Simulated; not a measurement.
# HgS: a listed cell, distorted in several ways

A set of self-consistent runs on HgS under further strains and shifts, swapped elements, distortions that keep the symmetry, other functionals, to map its energy surface near the listed cell.

Method: DFT PBE, scalar-relativistic, plane waves, PAW.

**1. The system as given**

It takes space group Fm-3m (No. 225, cubic). The conventional cell has a = 5.582 Å, b = 5.582 Å, c = 5.582 Å, α = 90.00°, β = 90.00°, γ = 90.00°. Hg (site symmetry m-3m) has 6 S at 2.79 Å as nearest neighbours. S (site symmetry m-3m) has 6 Hg at 2.79 Å as nearest neighbours.

Structure file:

```
Hg S
1.0
     0.00000    2.79077    2.79077
     2.79077    0.00000    2.79077
     2.79077    2.79077    0.00000
Hg S
1 1
Direct
  0.00000 0.00000 0.00000
  0.50000 0.50000 0.50000
```

The structure comes from the Materials Project (structure only).

**2. A distortion that keeps the symmetry**

Against the listed cell: strain xx, yy, zz, yz, xz, xy = -0.2, -0.2, -0.2, +0.0, +0.0, +0.0 %.

Input file input.yaml:

```yaml
crystal:
  lattice:
    - [0.0, 2.7842904252, 2.7842904252]
    - [2.7842904252, 0.0, 2.7842904252]
    - [2.7842904252, 2.7842904252, 0.0]
  atoms:
    - { symbol: Hg, position: [0.0, 0.0, 0.0] }
    - { symbol: S, position: [0.5, 0.5, 0.5] }
basis:
  ecutwfc: 420
kpoints:
  mp_grid: { grid: [14, 14, 14] }
hamiltonian:
  xc: pbe
scf:
  occupations: { method: gaussian, width: 0.1 }
output:
  forces: true
  stress: true
  eigenvalues: true
  populations: true
```

Launch:

```sh
$ dft run input.yaml --threads 1 --pin off --max-ram 1331MiB --backend cpu --events-out ev --progress --plain --runs-dir out
```

Log (excerpt; [...] marks lines left out):

```text
Warning: RAYON_NUM_THREADS=1 ignored (pool sized by the plan → 1); use --threads N
[...]
Pseudopotentials: kind: paw
Pseudopotential: Hg, paw, valence charge 20, recommended cutoff 420 eV (normal), Hg.paw
Pseudopotential: S, paw, valence charge 6, recommended cutoff 420 eV (normal), S.paw
Functional definition: PBE
[...]
Crystal: 2 atoms, lattice volume = 43.169 Å³
Basis set: ecut = 420 eV, 869 PW (Γ), exchange–correlation on 54×54×54 points (8 copies of the dense FFT grid, shifted against one another)
Bands: 17, of which v1, the nominal top of the filled ones, is band 13 counted from 1 (12 counted from 0)
Symmetry: 48 space group operations
Space group: Fm-3m (ITA 225), of the structure as read, at distance tolerance 3.5e-5 Å
k-points: 104 of 2744
[...]
SCF iter   1: F=—  HF=-14715.450963 eV  |F-HF|=—  |Δ(HF+E_count)|=         —  Δρ=5.78e-4  dr2=1.47e-4  ethr=1.77e-3  ⟨swp⟩=4.9  Hψ=8442  notcnv=0
[...]
SCF iter   6: F=-14715.451962 eV  HF=-14715.451962 eV  |F-HF|=1.06e-8  |Δ(HF+E_count)|=   4.91e-8  Δρ=4.45e-6  dr2=1.19e-8  ethr=3.52e-10  ⟨swp⟩=2.1  Hψ=6256  notcnv=0
[...]
SCF converged after 6 iterations
Free energy (F): -14715.451962 eV
[...]
E sigma→0 (E₀):  -14715.449652 eV
Entropy (-TS):   -0.004619 eV (-2.309 meV/atom)
Fermi energy:    10.353254 eV
[...]
--- Forces (eV/Å), atoms counted from 1 ---
  atom   1  Hg     0.00000000    -0.00000000     0.00000000
  atom   2  S      0.00000000     0.00000000    -0.00000000
[...]
--- Stress (GPa, compression-positive) ---
       -0.046587       0.000000      -0.000000
        0.000000      -0.046587      -0.000000
       -0.000000       0.000000      -0.046587
  P = ⅓ Tr σ = -0.0466 GPa (-0.466 kbar)
--- Band table (eV; the first three rows and the last of 104) ---
  k-point 0: bands = ["-103.7255", "-52.1963", "-52.1963", "-52.1963", "-2.8154", "4.1833", "4.1833", "4.1833", "4.1890", "4.1890", "9.1303", "9.1303", "9.1303", "9.5214", "19.9211", "19.9211", "19.9211"]
[...]
--- Löwdin populations: 2 sites ---
  site symbol       q [e]
     0     Hg     18.9751
     1      S      6.8451
  spilling = 0.006915 (of n_electrons = 26.000000)
```

Wall time 8.1 s (1 thread of an x86-64 CPU, shared host); peak memory 0.36 GiB.

By site:

```tsv
atom	Löwdin electrons
Hg1	18.98
S2	6.85
```

The Löwdin counts miss 0.18 of the 26 electrons, which the atomic orbitals do not span, so they are no charges.

**3. A distortion that keeps the symmetry**

Against the listed cell: strain xx, yy, zz, yz, xz, xy = +2.9, +2.9, +2.9, +0.0, +0.0, +0.0 %.

input.yaml: that of step 2 with these lines changed.

```diff
@@ -2,5 +2,5 @@
   lattice:
-    - [0.0, 2.7842904252, 2.7842904252]
-    - [2.7842904252, 0.0, 2.7842904252]
-    - [2.7842904252, 2.7842904252, 0.0]
+    - [0.0, 2.8712227549, 2.8712227549]
+    - [2.8712227549, 0.0, 2.8712227549]
+    - [2.8712227549, 2.8712227549, 0.0]
   atoms:
```

Launch:

```sh
$ dft run input.yaml --threads 1 --pin off --max-ram 1331MiB --backend cpu --events-out ev --progress --plain --runs-dir out
```

Log (excerpt; [...] marks lines left out):

```text
Warning: RAYON_NUM_THREADS=1 ignored (pool sized by the plan → 1); use --threads N
[...]
[... 4 set-up lines as earlier in the session ...]
[...]
Crystal: 2 atoms, lattice volume = 47.340 Å³
Basis set: ecut = 420 eV, 941 PW (Γ), exchange–correlation on 60×60×60 points (8 copies of the dense FFT grid, shifted against one another)
Bands: 17, of which v1, the nominal top of the filled ones, is band 13 counted from 1 (12 counted from 0)
[... 1 set-up line as earlier in the session ...]
Space group: Fm-3m (ITA 225), of the structure as read, at distance tolerance 3.6e-5 Å
k-points: 104 of 2744
[...]
SCF iter   1: F=—  HF=-14715.380993 eV  |F-HF|=—  |Δ(HF+E_count)|=         —  Δρ=7.44e-4  dr2=4.45e-4  ethr=1.77e-3  ⟨swp⟩=4.9  Hψ=8444  notcnv=0
[...]
SCF converged after 6 iterations
Free energy (F): -14715.381850 eV
[...]
E sigma→0 (E₀):  -14715.379117 eV
Entropy (-TS):   -0.005466 eV (-2.733 meV/atom)
Fermi energy:    8.758663 eV
[...]
--- Forces (eV/Å), atoms counted from 1 ---
  atom   1  Hg    -0.00000000     0.00000000     0.00000000
  atom   2  S      0.00000000    -0.00000000     0.00000000
[...]
--- Stress (GPa, compression-positive) ---
       -4.861146       0.000000       0.000000
        0.000000      -4.861146       0.000000
       -0.000000       0.000000      -4.861146
  P = ⅓ Tr σ = -4.8611 GPa (-48.611 kbar)
--- Band table (eV; the first three rows and the last of 104) ---
  k-point 0: bands = ["-105.0760", "-53.5445", "-53.5445", "-53.5445", "-3.7558", "2.9076", "2.9076", "2.9076", "2.9124", "2.9124", "7.6851", "7.7909", "7.7909", "7.7909", "18.3118", "18.3118", "18.3118"]
[...]
--- Löwdin populations: 2 sites ---
  site symbol       q [e]
     0     Hg     19.0151
     1      S      6.8204
  spilling = 0.006326 (of n_electrons = 26.000000)
```

Run time: 9.7 s. Hardware: 1 thread of an x86-64 CPU, shared host; peak memory 0.38 GiB.

By site:

```tsv
atom	Löwdin electrons
Hg1	19.02
S2	6.82
```

The Löwdin counts miss 0.16 of the 26 electrons, which the atomic orbitals do not span, so they are no charges.

**4. Changing settings: ecutwfc 300 eV**

input.yaml: that of step 3 with these lines changed.

```diff
@@ -9,3 +9,3 @@
 basis:
-  ecutwfc: 420
+  ecutwfc: "300 eV"
 kpoints:
@@ -18,4 +18,3 @@
   forces: true
+  eigenvalues: true
   stress: true
-  eigenvalues: true
-  populations: true
```

Launch:

```sh
$ dft run input.yaml --threads 1 --pin off --max-ram 1331MiB --backend cpu --events-out ev --progress --plain --runs-dir out
```

Log (excerpt; [...] marks lines left out):

```text
Warning: basis.ecutwfc = 300 eV is below the records' recommended 420 eV, and the density's cutoff is lower with it unless basis.ecutrho_ratio is high enough to keep the records' density cutoff: compare with a run at a higher cutoff
Warning: RAYON_NUM_THREADS=1 ignored (pool sized by the plan → 1); use --threads N
[...]
[... 4 set-up lines as earlier in the session ...]
[...]
Crystal: 2 atoms, lattice volume = 47.340 Å³
Basis set: ecut = 300 eV, 537 PW (Γ), exchange–correlation on 48×48×48 points (8 copies of the dense FFT grid, shifted against one another)
Bands: 17, of which v1, the nominal top of the filled ones, is band 13 counted from 1 (12 counted from 0)
[... 2 set-up lines as earlier in the session ...]
k-points: 104 of 2744
[...]
SCF iter   1: F=—  HF=-14715.251976 eV  |F-HF|=—  |Δ(HF+E_count)|=         —  Δρ=4.37e-3  dr2=3.11e-3  ethr=1.77e-3  ⟨swp⟩=5.0  Hψ=8311  notcnv=0
[...]
SCF iter   6: F=-14715.252111 eV  HF=-14715.252111 eV  |F-HF|=5.09e-11  |Δ(HF+E_count)|=  6.73e-11  Δρ=3.39e-7  dr2=3.14e-11  ethr=5.71e-11  ⟨swp⟩=1.3  Hψ=4930  notcnv=0
[...]
SCF converged after 6 iterations
Free energy (F): -14715.252111 eV
[...]
E sigma→0 (E₀):  -14715.249378 eV
Entropy (-TS):   -0.005466 eV (-2.733 meV/atom)
Fermi energy:    8.757318 eV
[...]
--- Forces (eV/Å), atoms counted from 1 ---
  atom   1  Hg    -0.00000000    -0.00000000    -0.00000000
  atom   2  S      0.00000000    -0.00000000     0.00000000
[...]
--- Stress (GPa, compression-positive) ---
       -4.849774       0.000000      -0.000000
        0.000000      -4.849774       0.000000
        0.000000      -0.000000      -4.849774
  P = ⅓ Tr σ = -4.8498 GPa (-48.498 kbar)
--- Band table (eV; the first three rows and the last of 104) ---
  k-point 0: bands = ["-105.1794", "-53.6148", "-53.6148", "-53.6148", "-3.7505", "2.8911", "2.8911", "2.8911", "2.8982", "2.8982", "7.6897", "7.7951", "7.7951", "7.7951", "18.3297", "18.3297", "18.3297"]
[...]
```

It took 5 s on 1 thread of an x86-64 CPU, shared host; peak memory 0.35 GiB.

```tsv
run	ending	energy change	pressure (GPa)	gap (eV)	force (eV/Å)	cycles	time
step 3	converged	0	-4.9	0.00	0.00	6	9.7 s
variant	converged	+64.9 meV/atom	-4.8	0.00	0.00	6	5 s
```

Changing the cutoff moves the energy by +64.9 meV/atom. The lower cutoff gives the higher energy: the smaller basis describes the state less well. The log warns that the cutoff is under what these potentials recommend, so the shift is basis error. Cost: 5 s against 9.7 s. The variant is not converged in its settings.

**5. Another functional, on a distorted cell: r2SCAN**

The change: strain xx, yy, zz, yz, xz, xy = +5.0, +5.0, +5.0, +0.0, +0.0, +0.0 %.

Input file input.yaml:

```yaml
crystal:
  lattice:
    - [0.0, 2.9296334664, 2.9296334664]
    - [2.9296334664, 0.0, 2.9296334664]
    - [2.9296334664, 2.9296334664, 0.0]
  atoms:
    - { symbol: Hg, position: [0.0, 0.0, 0.0] }
    - { symbol: S, position: [0.5, 0.5, 0.5] }
basis:
  ecutwfc: 500
kpoints:
  mp_grid: { grid: [14, 14, 14] }
hamiltonian:
  xc: r2scan
scf:
  occupations: { method: gaussian, width: 0.1 }
output:
  forces: true
  stress: true
  eigenvalues: true
```

Launch:

```sh
$ dft run input.yaml --threads 1 --pin off --max-ram 1331MiB --backend cpu --events-out ev --progress --plain --runs-dir out
```

Log (excerpt; [...] marks lines left out):

```text
Warning: RAYON_NUM_THREADS=1 ignored (pool sized by the plan → 1); use --threads N
[...]
[... 1 set-up line as earlier in the session ...]
Pseudopotential: Hg, paw, valence charge 20, recommended cutoff 500 eV (meta_gga), Hg.paw
Pseudopotential: S, paw, valence charge 6, recommended cutoff 500 eV (meta_gga), S.paw
Functional definition: r2SCAN
[...]
Crystal: 2 atoms, lattice volume = 50.289 Å³
Basis set: ecut = 500 eV, 1243 PW (Γ), exchange–correlation on 128×128×128 points (64 copies of the dense FFT grid, shifted against one another)
Bands: 17, of which v1, the nominal top of the filled ones, is band 13 counted from 1 (12 counted from 0)
[... 1 set-up line as earlier in the session ...]
Space group: Fm-3m (ITA 225), of the structure as read, at distance tolerance 3.7e-5 Å
k-points: 104 of 2744
[...]
SCF iter   1: F=—  HF=-14733.487569 eV  |F-HF|=—  |Δ(HF+E_count)|=         —  Δρ=7.78e-3  dr2=1.77e-2  dr2_τ=2.32e-2  ethr=1.77e-3  ⟨swp⟩=5.0  Hψ=8517  notcnv=0
[...]
SCF iter   6: F=-14733.489922 eV  HF=-14733.489922 eV  |F-HF|=7.28e-12  |Δ(HF+E_count)|=   3.02e-9  Δρ=4.34e-7  dr2=5.89e-11  dr2_τ=3.96e-11  ethr=2.04e-10  ⟨swp⟩=2.1  Hψ=6278  notcnv=0
[...]
SCF converged after 6 iterations
Free energy (F): -14733.489922 eV
[...]
E sigma→0 (E₀):  -14733.487309 eV
Entropy (-TS):   -0.005226 eV (-2.613 meV/atom)
Fermi energy:    7.588017 eV
[...]
--- Forces (eV/Å), atoms counted from 1 ---
  atom   1  Hg    -0.00000000     0.00000000    -0.00000000
  atom   2  S      0.00000000     0.00000000     0.00000000
[...]
--- Stress (GPa, compression-positive) ---
       -8.796000       0.000000      -0.000000
       -0.000000      -8.796000      -0.000000
        0.000000       0.000000      -8.796000
  P = ⅓ Tr σ = -8.7960 GPa (-87.960 kbar)
--- Band table (eV; the first three rows and the last of 104) ---
  k-point 0: bands = ["-108.4868", "-56.3517", "-56.3517", "-56.3517", "-5.0679", "1.6047", "1.6047", "1.6047", "1.6173", "1.6173", "6.6682", "6.7224", "6.7224", "6.7224", "17.5865", "17.5865", "17.5865"]
[...]
```

Wall time 18 s (1 thread of an x86-64 CPU, shared host); peak memory 0.56 GiB.

[end of part 1 of 2]
